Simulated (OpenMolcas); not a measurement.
# Pd²⁺ among point charges: CASSCF and CASPT2 levels and susceptibility, part 2 of 2

How does a field of 6 point charges split the states of Pd²⁺, and what χT follows?

OpenMolcas 26.06; ANO-RCC-VDZP, DKH2, active space 8 electrons in 5 orbitals (4d), orbitals: per spin and parity. Surroundings: 6 point charges of -0.85 e arranged as a tetragonal octahedron (D4h), 1.95 Å from the ion, with the axial distance 2.087 Å. The steps go on from the part before.

### Step 6. CASPT2: IPEA 0.25, imaginary shift 0.1 (closed shells correlated: 4s 4p)

a.inp reads:

```
>>> COPY JOB001 $Project.JobIph
&CASPT2
Multistate=10 1 2 3 4 5 6 7 8 9 10
NoMult
Frozen=8 6
IPEA=0.25
Imaginary=0.1
MaxIter=60
WThr=0.0 0.3 0.05
PrWF=0.5
NoMix
>>> COPY JOB002 $Project.JobIph
&CASPT2
Multistate=15 1 2 3 4 5 6 7 8 9 10 11 12 13 14 15
NoMult
Frozen=8 6
IPEA=0.25
Imaginary=0.1
MaxIter=60
WThr=0.0 0.3 0.05
PrWF=0.5
NoMix
```

Log:

```text
Orbital specifications:
      -----------------------

      Symmetry species                           1   2
                                                ag  au
      Frozen orbitals                            8   6
      Inactive orbitals                          1   3
      Active orbitals                            5   0
      Secondary orbitals                         7  13
      Deleted orbitals                           0   0
      Number of basis functions                 21  22
Type of calculation                        SS-CASPT2
      Fock operator                              state-specific
      IPEA shift                                 0.25
      Real shift                                 0.00
      Imaginary shift                            0.10
      The input orbitals will be transformed to quasi-canonical
Reference energy:       -5043.7508724726
      E2 (Non-variational):      -0.3464387451
      Shift correction:          -0.0001776327
      E2 (Variational):          -0.3466163778
      Total energy:           -5044.0974888504
      Residual norm:              0.0000002439
      Reference weight:           0.93156
      Contributions to the CASPT2 correlation energy
      Active & Virtual Only:         -0.1760225088
      One Inactive Excited:          -0.1249611006
      Two Inactive Excited:          -0.0454551356
Reference energy:       -5043.7321248930
      E2 (Non-variational):      -0.3449400681
      Shift correction:          -0.0001754178
      E2 (Variational):          -0.3451154859
      Total energy:           -5044.0772403789
      Residual norm:              0.0000005154
      Reference weight:           0.93200
      Contributions to the CASPT2 correlation energy
      Active & Virtual Only:         -0.1749395219
      One Inactive Excited:          -0.1246104656
      Two Inactive Excited:          -0.0453900807
::    CASPT2 Root  1     Total energy:  -5044.09748885
::    CASPT2 Root  2     Total energy:  -5044.07724038
::    CASPT2 Root  3     Total energy:  -5044.07724039
::    CASPT2 Root  4     Total energy:  -5044.07365354
::    CASPT2 Root  5     Total energy:  -5044.06331324
::    CASPT2 Root  6     Total energy:  -5044.06021037
::    CASPT2 Root  7     Total energy:  -5044.06021037
::    CASPT2 Root  8     Total energy:  -5044.01994399
::    CASPT2 Root  9     Total energy:  -5044.01537228
::    CASPT2 Root 10     Total energy:  -5044.01537228
Orbital specifications:
      -----------------------

      Symmetry species                           1   2
                                                ag  au
      Frozen orbitals                            8   6
      Inactive orbitals                          1   3
      Active orbitals                            5   0
      Secondary orbitals                         7  13
      Deleted orbitals                           0   0
      Number of basis functions                 21  22
Type of calculation                        SS-CASPT2
      Fock operator                              state-specific
      IPEA shift                                 0.25
      Real shift                                 0.00
      Imaginary shift                            0.10
      The input orbitals will be transformed to quasi-canonical
Reference energy:       -5043.6874772946
      E2 (Non-variational):      -0.3559156661
      Shift correction:          -0.0002209532
      E2 (Variational):          -0.3561366193
      Total energy:           -5044.0436139139
      Residual norm:              0.0000006633
      Reference weight:           0.92842
      Contributions to the CASPT2 correlation energy
      Active & Virtual Only:         -0.1811605391
      One Inactive Excited:          -0.1249117292
      Two Inactive Excited:          -0.0498433978
Reference energy:       -5043.6865266682
      E2 (Non-variational):      -0.3561297669
      Shift correction:          -0.0002093347
      E2 (Variational):          -0.3563391016
      Total energy:           -5044.0428657698
      Residual norm:              0.0000007666
      Reference weight:           0.92854
      Contributions to the CASPT2 correlation energy
      Active & Virtual Only:         -0.1810561660
      One Inactive Excited:          -0.1251593321
      Two Inactive Excited:          -0.0499142688
::    CASPT2 Root  1     Total energy:  -5044.04361391
::    CASPT2 Root  2     Total energy:  -5044.04286577
::    CASPT2 Root  3     Total energy:  -5044.02844901
::    CASPT2 Root  4     Total energy:  -5044.02844901
::    CASPT2 Root  5     Total energy:  -5044.02432169
::    CASPT2 Root  6     Total energy:  -5044.00586135
::    CASPT2 Root  7     Total energy:  -5044.00773028
::    CASPT2 Root  8     Total energy:  -5043.99611338
::    CASPT2 Root  9     Total energy:  -5043.99611338
::    CASPT2 Root 10     Total energy:  -5043.99099539
::    CASPT2 Root 11     Total energy:  -5043.98614810
::    CASPT2 Root 12     Total energy:  -5043.98614811
::    CASPT2 Root 13     Total energy:  -5043.98451247
::    CASPT2 Root 14     Total energy:  -5043.98299577
::    CASPT2 Root 15     Total energy:  -5043.88997015
```

Time for this run: 1.4 s (1 thread, shared host).

SS-CASPT2: lowest energy less the reference's lowest, -0.3466 hartree; reference weights 0.924 to 0.932.

States without spin-orbit coupling:

| state | degeneracy | E (cm-1) | free-ion L (%) |
| --- | --- | --- | --- |
| 3B1 | 1 | 0 | F (100) |
| 3E | 2 | 4444 | F (100) |
| 3B2 | 1 | 5231 | F (100) |
| 3A2 | 1 | 7501 | F (94) |
| 3E | 2 | 8182 | F (99) |
| 1A1 | 1 | 11824 | D (82) |
| 1B1 | 1 | 11988 | D (83) |
| 1E | 2 | 15152 | D (92) |
| 1B2 | 1 | 16058 | D (93) |
| 3A2 | 1 | 17019 | P (94) |
| 3E | 2 | 18023 | P (99) |
| 1A1 | 1 | 19700 | G (92) |
| 1A2 | 1 | 20110 | G (100) |
| 1E | 2 | 22249 | G (97) |
| 1A1 | 1 | 23373 | G (89) |
| 1E | 2 | 24436 | G (95) |
| 1B1 | 1 | 24795 | G (83) |
| 1B2 | 1 | 25128 | G (93) |
| 1A1 | 1 | 45545 | S (98) |

With spin-orbit coupling:

```
E (cm-1)  Degeneracy  Label  2S+1               g
       0           1     B2     3                
      14           2      E     3  0.00 0.00 5.61
    3560           1     A1     3                
    3990           1     A2     3                
    4340           1     B1     3                
    4690           2      E     3  0.00 0.00 0.31
    6170           2      E     3  0.00 0.00 2.45
    6260           1     B2     3                
    6390           1     A1     3                
    6470           1     B1     3                
    8230           2      E     3  0.00 0.00 0.26
    8940           1     A2     3                
    9220           1     A1     3                
    9550           1     B1     3                
   10240           1     B2     3                
   10330           2      E     3  0.00 0.00 0.75
   14180           1     A1     1                
   14190           1     B1     1                
   14850           2      E     1  0.00 0.00 2.24
   15500           1     B2     1                
   18010           1     A1     3                
   18810           1     B1     3                
   19110           2      E     3  0.00 0.00 3.18
   19650           1     A1     3
```

Powder χT (cm³ K/mol): 0.43 at 2 K, 1.05 at 5 K, 1.66 at 10 K, 1.97 at 20 K, 2.08 at 50 K, 2.11 at 100 K, 2.13 at 150 K, 2.15 at 200 K, 2.18 at 250 K, 2.20 at 300 K.

### Step 7. The methods side by side

A. CASSCF
B. SS-CASPT2, IPEA 0.25, imaginary shift 0.1 (closed shells correlated: 4s 4p)

| method | ground state | first state of that spin (cm-1) | first gap with spin-orbit (cm-1) | χT at 300 K |
| --- | --- | --- | --- | --- |
| A | 3B1 | 3E 4115 | 8.4 | 2.26 |
| B | 3B1 | 3E 4444 | 13.8 | 2.20 |

### Step 8. Results

What follows sums up all 2 parts.

```
                                            quantity                                                                        value
                                              method  SS-CASPT2, IPEA 0.25, imaginary shift 0.1 (closed shells correlated: 4s 4p)
                              spin-free ground state                                              3B1, 1-fold in its orbital part
first state of the same spin within the active space                                                              3E at 4440 cm⁻¹
                                        lowest level                                                                    1-fold B2
                                          next level                                                                    13.8 cm⁻¹
                                         χT at 300 K                                                               2.20 cm³ K/mol
                           effective moment at 300 K                                                                      4.19 μB
```

Cost by method:

| method | time of its own steps | time with the reference |
| --- | --- | --- |
| A. CASSCF | 4.5 s | 4.5 s |
| B. SS-CASPT2, IPEA 0.25, imaginary shift 0.1, +4s 4p | 1.4 s | 5.9 s |

Times are of one thread on a shared host.

The spin-free ground state (3B1) comes to 100 % from free-ion F terms and keeps the highest spin of the shell. χT at 300 K is 2.20, against 1.00 cm³ K/mol for the spin alone, so orbital moment adds to it. The field of point charges can differ much from that of real complexes. This is an electrostatic model: the charges have no orbitals.

Time and hardware: of two timed runs behind this, the shorter took 1.4 s of wall time and the longer 4.5 s, on one thread (processor not recorded).
